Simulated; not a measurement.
# TmCdBr: one candidate of a structure search

Aim: relax a trial structure of TmCdBr and see where it ends.

Method: DFT PBE, scalar-relativistic, plane waves, PAW; 4f electrons in the core of a trivalent norm-conserving potential.

1 further run of the same task is left out (it didn't finish).

## 1. The system as given

The structure is hexagonal, space group P6_3/mmc (No. 194). Conventional cell: a = 4.640 Å, b = 4.640 Å, c = 8.822 Å, α = 90.00°, β = 90.00°, γ = 120.00°. Around Tm (site symmetry -3m) lie 6 Cd at 3.47 Å and 6 Br at 3.47 Å. Around Cd (site symmetry -6m2) lie 3 Br at 2.68 Å. Br (site symmetry -6m2) has 3 Cd at 2.68 Å and 6 Tm at 3.47 Å in its first shell of neighbours.

Coordinates:

```
CELL_PARAMETERS angstrom
4.63963 0.00000 0.00000
-2.31982 4.01804 0.00000
0.00000 0.00000 8.82222
ATOMIC_POSITIONS crystal
Tm 0.00000 0.00000 0.50000
Tm 0.00000 0.00000 0.00000
Cd 0.66667 0.33333 0.75000
Cd 0.33333 0.66667 0.25000
Br 0.66667 0.33333 0.25000
Br 0.33333 0.66667 0.75000
```

A structure generator made this guess: species swapped into a database cell of SrAsAu (P6_3/mmc, No. 194), with Tm on the Sr sites, Cd on the As sites and Br on the Au sites. Its size is a rough estimate.

## 2. A first look at the guess

input.yaml reads:

```yaml
crystal:
  lattice:
    - [4.63963223, 0.0, 0.0]
    - [-2.31981612, 4.01803938, 0.0]
    - [0.0, 0.0, 8.8222241]
  atoms:
    - { symbol: Tm, position: [0.0, 0.0, 0.5] }
    - { symbol: Tm, position: [0.0, 0.0, 0.0] }
    - { symbol: Cd, position: [0.66666667, 0.33333333, 0.75] }
    - { symbol: Cd, position: [0.33333333, 0.66666667, 0.25] }
    - { symbol: Br, position: [0.66666667, 0.33333333, 0.25] }
    - { symbol: Br, position: [0.33333333, 0.66666667, 0.75] }
basis:
  ecutwfc: 690
kpoints:
  mp_grid: { grid: [6, 6, 2] }
hamiltonian:
  xc: pbe
  pseudopotentials:
    kind: paw
    paw: { Tm: "pseudopotentials/pbe/nc/lanthanide_3plus/Tm.nc.paw" }
scf:
  occupations: { method: gaussian, width: 0.1 }
  lower_state_search: "off"
output:
  forces: true
  stress: true
  eigenvalues: true
```

Command:

```bash
> dft run input.yaml --threads 1 --pin off --max-ram 2560MiB --backend cpu --events-out ev --progress --plain --runs-dir out
```

What it wrote (excerpt; [...] marks lines left out):

```text
Warning: RAYON_NUM_THREADS=1 ignored (pool sized by the plan → 1); use --threads N
Tm: read from a norm-conserving record beside PAW files; such a site has no one-centre terms, and under a hybrid no exact exchange with its core (scaled_semilocal), whatever hamiltonian.pseudopotentials.frozen_core_exchange says
[...]
Pseudopotentials: kind: paw
Pseudopotential: Tm, nc, valence charge 11, recommended cutoff 680.284656 eV (normal), <dir>
Pseudopotential: Cd, paw, valence charge 20, recommended cutoff 420 eV (normal), Cd.paw
Pseudopotential: Br, paw, valence charge 7, recommended cutoff 420 eV (normal), Br.paw
Functional definition: PBE
[...]
Crystal: 6 atoms, lattice volume = 164.466 Å³
[...]
SCF converged after 9 iterations
Free energy (F): -24570.059493 eV
[...]
E sigma→0 (E₀):  -24570.048339 eV
Entropy (-TS):   -0.022308 eV (-3.718 meV/atom)
Fermi energy:    10.246932 eV
[...]
--- Forces (eV/Å), atoms counted from 1 ---
  atom   1  Tm     0.00000000    -0.00000000     0.00000000
  atom   2  Tm     0.00000000    -0.00000000     0.00000000
  atom   3  Cd     0.00000000     0.00000000     0.00000000
  atom   4  Cd    -0.00000000    -0.00000000     0.00000000
  atom   5  Br     0.00000000     0.00000000     0.00000000
  atom   6  Br    -0.00000000    -0.00000000     0.00000000
[...]
--- Stress (GPa, compression-positive) ---
        4.600295      -0.000000       0.000000
       -0.000000       4.600295       0.000000
        0.000000       0.000000      -2.502490
  P = ⅓ Tr σ = 2.2327 GPa (22.327 kbar)
--- Band table (eV; the first three rows and the last of 14) ---
[...]
```

Run time: 9.1 s. Hardware: 1 thread of Arm Neoverse V2, shared host; peak memory 0.54 GiB.

Read-out: pressure 2.2 GPa, largest force 0.00 eV/Å, gap on this mesh none (metal). The coarse relaxation is skipped.

## 3. Final relaxation

input.yaml, as its differences from that of step 2:

```diff
@@ -15,3 +15,3 @@
 kpoints:
-  mp_grid: { grid: [6, 6, 2] }
+  mp_grid: { grid: [12, 12, 4] }
 hamiltonian:
@@ -23,3 +23,2 @@
   occupations: { method: gaussian, width: 0.1 }
-  lower_state_search: "off"
 output:
@@ -28 +27,10 @@
   eigenvalues: true
+  write_density: true
+  write_potential: true
+  elf: true
+  volumetric_format: npy
+relax:
+  adjacent_minimum: "off"
+  f_tol: 0.01
+  max_steps: 80
+  cell: { stress_tol: 0.05 }
```

Command:

```bash
> dft run input.yaml --threads 1 --pin off --max-ram 2560MiB --backend cpu --events-out ev --progress --plain --runs-dir out
```

What it wrote:

```text
Warning: RAYON_NUM_THREADS=1 ignored (pool sized by the plan → 1); use --threads N
Tm: read from a norm-conserving record beside PAW files; such a site has no one-centre terms, and under a hybrid no exact exchange with its core (scaled_semilocal), whatever hamiltonian.pseudopotentials.frozen_core_exchange says
Engine: dft, aarch64-unknown-linux-gnu
[... 5 set-up lines as earlier in the session ...]
  parameter kappa = 0.804
  parameter beta = 0.06672455060314922
  exchange = pbe_x(kappa = kappa, mu = beta*pi^2/3)
  correlation = pbe_c(beta = beta)
Crystal: 6 atoms, lattice volume = 164.466 Å³
Basis set: ecut = 690 eV, 6733 PW (Γ), exchange–correlation on 80×80×160 points (8 copies of the dense FFT grid, shifted against one another)
Bands: 46, of which v1, the nominal top of the filled ones, is band 38 counted from 1 (37 counted from 0)
Symmetry: 24 space group operations
Space group: P63/mmc (ITA 194), of the structure as read, at distance tolerance 5.5e-5 Å
k-points: 57 of 576
Non-local potential: Tm, projectors of the file, l = 0: 2, l = 1: 2, l = 2: 2, l = 3: 1
Non-local potential: Cd, projectors of the file, l = 0: 3, l = 1: 2, l = 2: 2, l = 3: 1
Non-local potential: Br, projectors of the file, l = 0: 2, l = 1: 2, l = 2: 2
PAW form: soft (Blöchl's): semilocal exchange-correlation on the pseudo side does not see the compensation charge
PAW one-centre angular grid: Cd, 590 points (default); XC on 64 Gauss nodes
PAW one-centre angular grid: Br, 110 points (default); XC on 64 Gauss nodes
Initial density: superposition of atomic densities (chi_scale 0.1, normalization cell, long waves kept (reshape's long-wave potential 0.00 eV rms))
Initial wavefunctions: pseudopotential atomic-orbital guess
Functional: x = pbe(κ = 0.804, μ = 0.2195149727645171), c = pbe(β = 0.06672455060314922)
SCF iter   1: F=—  HF=-24572.776056 eV  |F-HF|=—  |Δ(HF+E_count)|=         —  Δρ=4.97e-2  dr2=1.06e1  ethr=3.10e-3  ⟨swp⟩=6.7  Hψ=9195  notcnv=0
preconditioner: auto → Kerker (q_TF=auto, 2.399 Å⁻¹)  [metal: Δε(μ)=0.006 eV  Ē_g=8.273 eV  σ=0.100 eV  W_gap=0.03  n_scr=36 (ndim 8)  ℏωp=19.2 eV  f_vac=0.000  D(μ)=4.86/eV (n_scr^D=36)]
SCF iter   2: F=—  HF=-24570.688205 eV  |F-HF|=—  |Δ(HF+E_count)|=    2.09e0  Δρ=2.06e-2  dr2=2.08e0  ethr=3.10e-3  ⟨swp⟩=3.0  Hψ=4911  notcnv=0  defer=117
SCF iter   3: F=—  HF=-24570.153863 eV  |F-HF|=—  |Δ(HF+E_count)|=   5.34e-1  Δρ=6.74e-3  dr2=1.84e-1  ethr=2.74e-3  ⟨swp⟩=2.7  Hψ=3558  notcnv=0  defer=117
SCF iter   4: F=—  HF=-24570.112444 eV  |F-HF|=—  |Δ(HF+E_count)|=   4.14e-2  Δρ=2.68e-3  dr2=1.35e-2  ethr=2.42e-4  ⟨swp⟩=2.1  Hψ=4543  notcnv=0  defer=124
SCF iter   5: F=—  HF=-24570.109989 eV  |F-HF|=—  |Δ(HF+E_count)|=   2.45e-3  Δρ=9.37e-4  dr2=1.64e-3  ethr=1.77e-5  ⟨swp⟩=2.0  Hψ=4488  notcnv=0  defer=124
SCF iter   6: F=—  HF=-24570.109779 eV  |F-HF|=—  |Δ(HF+E_count)|=   2.10e-4  Δρ=2.43e-4  dr2=1.26e-4  ethr=2.15e-6  ⟨swp⟩=2.0  Hψ=3645  notcnv=0  defer=124
SCF iter   7: F=—  HF=-24570.109775 eV  |F-HF|=—  |Δ(HF+E_count)|=   3.79e-6  Δρ=5.48e-5  dr2=7.78e-6  ethr=1.66e-7  ⟨swp⟩=2.1  Hψ=3755  notcnv=0  defer=124
SCF iter   8: F=—  HF=-24570.109852 eV  |F-HF|=—  |Δ(HF+E_count)|=   7.74e-5  Δρ=1.22e-5  dr2=4.42e-7  ethr=1.02e-8  ⟨swp⟩=2.0  Hψ=3193  notcnv=0  defer=124
SCF iter   9: F=-24570.109852 eV  HF=-24570.109852 eV  |F-HF|=2.81e-9  |Δ(HF+E_count)|=   6.82e-8  Δρ=3.51e-6  dr2=2.48e-8  ethr=1.32e-10  ⟨swp⟩=17.5  Hψ=20391  notcnv=0
SCF 1 converged in 9 iterations: F = -24570.109852 eV  dr2 = 2.48e-8
relax step   1: F+E_penalty+E_count = -24570.10985239 eV  Δ(F+E_penalty+E_count) = +0.000e0 eV  max|allowed force component| = 1.480e-16 eV/Å  Δτ_max = 0.0000 Å  P = +2.171 GPa  Ω = 164.466 Å³  (9 SCF iters, dr2 threshold 1.00e-7 eV, accepted)
[... from here on, the SCF cycles and remarks between the steps are left out ...]
relax step   2: F+E_penalty+E_count = -24570.53624568 eV  Δ(F+E_penalty+E_count) = -4.264e-1 eV  max|allowed force component| = 3.022e-16 eV/Å  Δτ_max = 0.0000 Å  P = -0.109 GPa  Ω = 169.134 Å³  energy of the carried Pulay correction = -3.383e-3 eV  (7 SCF iters, dr2 threshold 6.00e-7 eV, accepted)
relax step   3: F+E_penalty+E_count = -24570.80208285 eV  Δ(F+E_penalty+E_count) = -2.658e-1 eV  max|allowed force component| = 8.018e-17 eV/Å  Δτ_max = 0.0000 Å  P = +0.153 GPa  Ω = 166.210 Å³  energy of the carried Pulay correction = -1.323e-3 eV  (7 SCF iters, dr2 threshold 6.00e-7 eV, accepted)
relax step   4: F+E_penalty+E_count = -24571.07724750 eV  Δ(F+E_penalty+E_count) = -2.752e-1 eV  max|allowed force component| = 2.128e-16 eV/Å  Δτ_max = 0.0000 Å  P = +0.491 GPa  Ω = 163.735 Å³  energy of the carried Pulay correction = +4.444e-4 eV  (7 SCF iters, dr2 threshold 6.00e-7 eV, accepted)
relax step   5: F+E_penalty+E_count = -24571.35141260 eV  Δ(F+E_penalty+E_count) = -2.742e-1 eV  max|allowed force component| = 2.668e-16 eV/Å  Δτ_max = 0.0000 Å  P = +0.715 GPa  Ω = 161.803 Å³  energy of the carried Pulay correction = +1.836e-3 eV  (7 SCF iters, dr2 threshold 6.00e-7 eV, accepted)
relax step   6: F+E_penalty+E_count = -24571.58084864 eV  Δ(F+E_penalty+E_count) = -2.294e-1 eV  max|allowed force component| = 5.628e-17 eV/Å  Δτ_max = 0.0000 Å  P = +0.822 GPa  Ω = 160.260 Å³  energy of the carried Pulay correction = +2.952e-3 eV  (7 SCF iters, dr2 threshold 6.00e-7 eV, accepted)
relax step   7: F+E_penalty+E_count = -24571.57534705 eV  Δ(F+E_penalty+E_count) = +5.502e-3 eV  max|allowed force component| = 3.007e-17 eV/Å  Δτ_max = 0.0000 Å  P = -0.699 GPa  Ω = 166.233 Å³  energy of the carried Pulay correction = -1.448e-3 eV  (6 SCF iters, dr2 threshold 6.00e-7 eV, rejected (line search))
relax step   8: F+E_penalty+E_count = -24571.60760028 eV  Δ(F+E_penalty+E_count) = -2.675e-2 eV  max|allowed force component| = 1.049e-16 eV/Å  Δτ_max = 0.0000 Å  P = -0.056 GPa  Ω = 163.580 Å³  energy of the carried Pulay correction = +4.894e-4 eV  (9 SCF iters, accepted)
relax step   9: F+E_penalty+E_count = -24571.60822612 eV  Δ(F+E_penalty+E_count) = -6.258e-4 eV  max|allowed force component| = 1.598e-16 eV/Å  Δτ_max = 0.0000 Å  P = -0.002 GPa  Ω = 163.298 Å³  energy of the carried Pulay correction = +6.944e-4 eV  (5 SCF iters, dr2 threshold 1.49e-7 eV, accepted)
relax step  10: F+E_penalty+E_count = -24571.72358325 eV  Δ(F+E_penalty+E_count) = -1.154e-1 eV  max|allowed force component| = 8.943e-17 eV/Å  Δτ_max = 0.0000 Å  P = +0.661 GPa  Ω = 163.298 Å³  stress off target by 9.99e-1 GPa  SCF on the basis re-selected at this cell (its energy is not comparable with the rows above)  (7 SCF iters)
relax step  11: F+E_penalty+E_count = -24571.73278394 eV  Δ(F+E_penalty+E_count) = -9.201e-3 eV  max|allowed force component| = 6.785e-17 eV/Å  Δτ_max = 0.0000 Å  P = +0.121 GPa  Ω = 165.944 Å³  energy of the carried Pulay correction = -1.901e-3 eV  (6 SCF iters, dr2 threshold 6.00e-7 eV, accepted)
relax step  12: F+E_penalty+E_count = -24571.73277166 eV  Δ(F+E_penalty+E_count) = +1.228e-5 eV  max|allowed force component| = 2.008e-16 eV/Å  Δτ_max = 0.0000 Å  P = +0.006 GPa  Ω = 166.544 Å³  energy of the carried Pulay correction = -2.328e-3 eV  (5 SCF iters, dr2 threshold 8.51e-8 eV, accepted)
relax step  13: F+E_penalty+E_count = -24571.73546692 eV  Δ(F+E_penalty+E_count) = -2.695e-3 eV  max|allowed force component| = 1.850e-16 eV/Å  Δτ_max = 0.0000 Å  P = +0.032 GPa  Ω = 166.544 Å³  stress off target by 4.06e-2 GPa  SCF on the basis re-selected at this cell (its energy is not comparable with the rows above)  (6 SCF iters)
basis re-selected at this cell: Δ(F+E_penalty+E_count) = -2.695e-3 eV, ΔP = +0.026 GPa vs the last step (what re-selecting the basis moved, of the pressure what is left beyond the Pulay correction that the steps carried, after the strain that the cell walked since its last selection, with what the two solves' SCF thresholds leave and, on support functions, any second-order correction that the steps lacked; it is no measure of the basis error at this ecutwfc). This SCF's stress stands 4.06e-2 GPa from its target on what of the cell is left free (relax.cell.stress_tol is 5.00e-2 GPa) and its largest allowed force component is 1.85e-16 eV/Å (relax.f_tol is 1.00e-2 eV/Å): within both
SCF converged after 6 iterations
Free energy (F): -24571.735467 eV
Harris-Foulkes:  -24571.735467 eV  (|F-HF|=1.46e-11)
Internal energy: -24571.713239 eV  (E = F + TS)
E sigma→0 (E₀):  -24571.724353 eV
Entropy (-TS):   -0.022228 eV (-3.705 meV/atom)
Fermi energy:    9.834318 eV
--- Per-component energies (eV) ---
  E_band       = -1275.876522
  E_kinetic    = 1893.913486
  E_local      = -9213.744069  (includes V_loc(G=0)·N_el)
  E_nonlocal   = 169.425243
  E_hartree    = 4022.052911
  E_xc         = -1512.917795
  E_vxc        = -1067.442836  (∫ρ·V_xc dr)
  E_paw        = -12658.754057  (= ΣΔE_a)
  E_vpaw       = -1102.134376  (= ΣTr[D̂ρ^β])
  E_aug_tail   = 0.000003  (compensation charges beyond the density's cutoff)
  E_ewald      = -7271.688960
  E_smearing   = -0.022228  (= −TS)
  E_closure    = 0.000000  (closes the sum)
  Σ components = -24571.735467   (vs F -24571.735467, Δ=0.00e0)
--- Forces (eV/Å), atoms counted from 1 ---
  atom   1  Tm    -0.00000000    -0.00000000     0.00000000
  atom   2  Tm    -0.00000000    -0.00000000     0.00000000
  atom   3  Cd    -0.00000000     0.00000000     0.00000000
  atom   4  Cd     0.00000000     0.00000000    -0.00000000
  atom   5  Br     0.00000000     0.00000000    -0.00000000
  atom   6  Br    -0.00000000    -0.00000000     0.00000000
  max |Σ_I F_I| component: 2.10e-29 eV/Å
--- Stress (GPa, compression-positive) ---
        0.040637      -0.000000       0.000000
       -0.000000       0.040637      -0.000000
        0.000000      -0.000000       0.014843
  P = ⅓ Tr σ = 0.0320 GPa (0.320 kbar)
--- Band table (eV; the first three rows and the last of 57) ---
  k-point 0: bands = ["-92.8862", "-92.8862", "-53.9596", "-53.9595", "-53.9252", "-53.9252", "-53.9252", "-53.9252", "-44.1724", "-44.1462", "-16.9922", "-16.9790", "-16.9790", "-16.9251", "-16.9251", "-16.5023", "-6.6377", "-6.4527", "1.1124", "1.1124", "1.1361", "1.1361", "1.1600", "1.1600", "1.2078", "1.2449", "1.2449", "1.3026", "3.9803", "4.8268", "4.8268", "5.2501", "5.5460", "5.5460", "5.6642", "7.1350", "8.9527", "9.0977", "9.0977", "11.1213", "11.1213", "11.2350", "11.2350", "11.5169", "12.2721", "12.2721"]
[... 3 lines left out ...]
--- Relaxed structure (11 steps of the walk, 10 accepted, 2 SCFs on fresh bases) ---
  F+E_penalty+E_count = -24571.73546692 eV   max|allowed force component| = 1.850e-16 eV/Å   (the final SCF, on the basis selected at the relaxed cell)
  cell:  # Å, volume = 166.5438 Å³
    - [5.410932393075135, 3.3666497417503293e-9, 0.0]
    - [-2.7054661994531712, 4.686004908879868, 0.0]
    - [0.0, 0.0, 6.568309840182197]
  atoms:
    - { symbol: Tm, position: [1.5945222793700374e-34, 2.4007648792071218e-35, 0.5] }
    - { symbol: Tm, position: [2.1868112547468577e-34, 1.5457264401642092e-34, 7.732500865934713e-36] }
    - { symbol: Cd, position: [0.6666666666666665, 0.3333333333333333, 0.7499999999999999] }
    - { symbol: Cd, position: [0.33333333333333326, 0.6666666666666665, 0.25] }
    - { symbol: Br, position: [0.6666666666666665, 0.3333333333333333, 0.25] }
    - { symbol: Br, position: [0.33333333333333326, 0.6666666666666665, 0.7499999999999999] }
```

Wall time 8.9 min (1 thread of Arm Neoverse V2, shared host); peak memory 0.91 GiB.

The steps of the relaxation:

```csv
step,energy from step 1 (eV/cell),largest force component (eV/Å),pressure (GPa),volume (Å³)
1,0.0000,0.0000,2.17,164.47
2,-0.4264,0.0000,-0.11,169.13
3,-0.6922,0.0000,0.15,166.21
4,-0.9674,0.0000,0.49,163.73
5,-1.2416,0.0000,0.72,161.80
6,-1.4710,0.0000,0.82,160.26
7,-1.4655,0.0000,-0.70,166.23
8,-1.4977,0.0000,-0.06,163.58
9,-1.4984,0.0000,0.00,163.30
10,-1.6137,0.0000,0.66,163.30
11,-1.6229,0.0000,0.12,165.94
12,-1.6229,0.0000,0.01,166.54
13,-1.6256,0.0000,0.03,166.54
```

Step 1 is the start. Steps 10, 13 each repeat the geometry before them on a plane-wave basis chosen anew, so the energy can jump there without any move. Step 7 was tried and not accepted.

|  | before | after | change |
| --- | --- | --- | --- |
| a (Å) | 4.640 | 5.411 | +16.6 % |
| b (Å) | 4.640 | 5.411 | +16.6 % |
| c (Å) | 8.822 | 6.568 | -25.5 % |
| volume (Å³/atom) | 27.41 | 27.76 | +1.3 % |
| shortest distance (Å) | 2.679 | 3.124 | +16.6 % |
| space group (0.01 Å) | P6_3/mmc | P6_3/mmc | same |

The run keeps the 24 symmetry operations of the start, so it could not have lowered the symmetry.

Density in a lattice plane of the grid's cell (edges 5.41 and 6.57 Å, at 0.333 of the third edge), which holds Cd and Br.

Values in e/Å³, 12 rows by 10 columns:
```
 0.06  0.07  0.07  0.06  0.07  0.13  0.31  0.36  0.17  0.08
 0.08  0.10  0.10  0.09  0.11  0.47  4.57  6.54  1.13  0.15
 0.10  0.12  0.12  0.10  0.14  1.01 14.71 21.10  3.24  0.22
 0.08  0.10  0.10  0.09  0.11  0.46  4.30  6.16  1.07  0.15
 0.06  0.07  0.07  0.06  0.07  0.13  0.32  0.38  0.18  0.08
 0.05  0.06  0.06  0.05  0.05  0.07  0.11  0.12  0.08  0.05
 0.06  0.08  0.08  0.06  0.07  0.16  0.37  0.42  0.22  0.08
 0.08  0.10  0.11  0.09  0.13  0.49  1.15  1.17  0.76  0.19
 0.10  0.12  0.13  0.10  0.17  0.76  0.72  0.36  1.05  0.26
 0.08  0.10  0.11  0.09  0.13  0.49  1.10  1.10  0.76  0.19
 0.06  0.08  0.08  0.06  0.07  0.16  0.37  0.42  0.22  0.08
 0.05  0.06  0.06  0.05  0.05  0.07  0.10  0.11  0.08  0.05
```
Columns run along the first of these edges and rows up along the second, over one cell in 10 and 12 even steps from the bottom left corner. Atoms in the plane (fractional): Cd at (0.67, 0.75), Br at (0.67, 0.25).

ELF in the same plane.

Ten even steps from ' ' (0.01) to '@' (0.88):
```
              ..........................
................::::::::::::::::::::::..
......::::......::::::--==++++==--::::::
..::::--::::::::::::--==**%%##++==::::::
..::::----::::::::::--++##@@@@**==::::::
..::::--::::::::::::--==**%%##++==::::::
......::::......::::::--==++++==--::::::
................::::::::::::::::::::::..
              ..........................
                  ....................  
  ............  ....::==++++++==--::..  
..::::::::::......--**%%@@@@@@@@##++::..
..::--==----::..::++%%@@@@%%%%@@@@##==::
..::--====--::..--##@@@@==  ..**@@@@**::
..::--====--::..--##@@##..    --@@@@**::
..::--====--::..--##@@%%==..::**@@@@**::
..::--==----::..::++%%@@@@@@@@@@@@%%==::
..::::::::::......--**%%@@@@@@%%##++::..
  ............  ....::==++++++==--::..  
                  ..................    
```
Columns run along the first of these edges and rows up along the second, over one cell in 20 and 20 even steps from the bottom left corner. Atoms in the plane (fractional): Cd at (0.67, 0.75), Br at (0.67, 0.25).

Both are smooth fields of the valence electrons: close to the nuclei they are not physical.

Maxima of ELF outside the ion cores: 0.88 in the shell around Br, 0.9 Å from Br; 0.51 between the atoms, 1.9 Å from Tm; 0.46 on the Tm–Tm line, 1.6 Å from Tm.

## 4. Changing settings: basis.precision f64, dispersion d4, eigensolver.kind davidson, ecutwfc left out

input.yaml reads:

```yaml
crystal:
  lattice:
    - [5.4109323931, 3.4e-09, 0.0]
    - [-2.7054661995, 4.6860049089, 0.0]
    - [0.0, 0.0, 6.5683098402]
  atoms:
    - { symbol: Tm, position: [0.0, 0.0, 0.5] }
    - { symbol: Tm, position: [0.0, 0.0, 0.0] }
    - { symbol: Cd, position: [0.6666666667, 0.3333333333, 0.75] }
    - { symbol: Cd, position: [0.3333333333, 0.6666666667, 0.25] }
    - { symbol: Br, position: [0.6666666667, 0.3333333333, 0.25] }
    - { symbol: Br, position: [0.3333333333, 0.6666666667, 0.75] }
basis:
  precision: f64
kpoints:
  mp_grid: { grid: [12, 12, 4] }
hamiltonian:
  xc: pbe
  pseudopotentials:
    kind: paw
    paw: { Tm: "pseudopotentials/pbe/nc/lanthanide_3plus/Tm.nc.paw" }
  dispersion: d4
scf:
  occupations: { method: gaussian, width: 0.1 }
  eigensolver: { kind: davidson }
output:
  forces: true
  eigenvalues: true
  stress: true
```

Command:

```bash
> dft run input.yaml --threads 1 --pin off --max-ram 2560MiB --backend cpu --events-out ev --progress --plain --runs-dir out
```

What it wrote (excerpt; [...] marks lines left out):

```text
Warning: RAYON_NUM_THREADS=1 ignored (pool sized by the plan → 1); use --threads N
Tm: read from a norm-conserving record beside PAW files; such a site has no one-centre terms, and under a hybrid no exact exchange with its core (scaled_semilocal), whatever hamiltonian.pseudopotentials.frozen_core_exchange says
[...]
[... 2 set-up lines as earlier in the session ...]
[...]
  atom   3  Cd     0.00000000    -0.00000000     0.00000000
  atom   4  Cd    -0.00000000     0.00000000     0.00000000
  atom   5  Br     0.00000000     0.00000000     0.00000000
  atom   6  Br    -0.00000000    -0.00000000     0.00000000
[...]
--- Stress (GPa, compression-positive) ---
       -1.365321       0.000000       0.000000
        0.000000      -1.365321       0.000000
        0.000000       0.000000      -1.507948
  P = ⅓ Tr σ = -1.4129 GPa (-14.129 kbar)
--- Band table (eV; the first three rows and the last of 57) ---
[...]
```

Run time: 54 s. Hardware: 1 thread of Arm Neoverse V2, shared host; peak memory 0.78 GiB.

```tsv
run	ending	energy change	pressure (GPa)	gap (eV)	force (eV/Å)	cycles	time
step 3	converged	0	0.0	0.00	0.00	-	8.9 min
variant	converged	-269.0 meV/atom (dispersion and other settings together)	-1.4	0.00	0.00	9	54 s
```

Changing the arithmetic precision, dispersion term, solver and cutoff moves the energy by -269.0 meV/atom, and the pressure goes from 0.0 to -1.4 GPa.

(Part 1 of 2 ends here.)
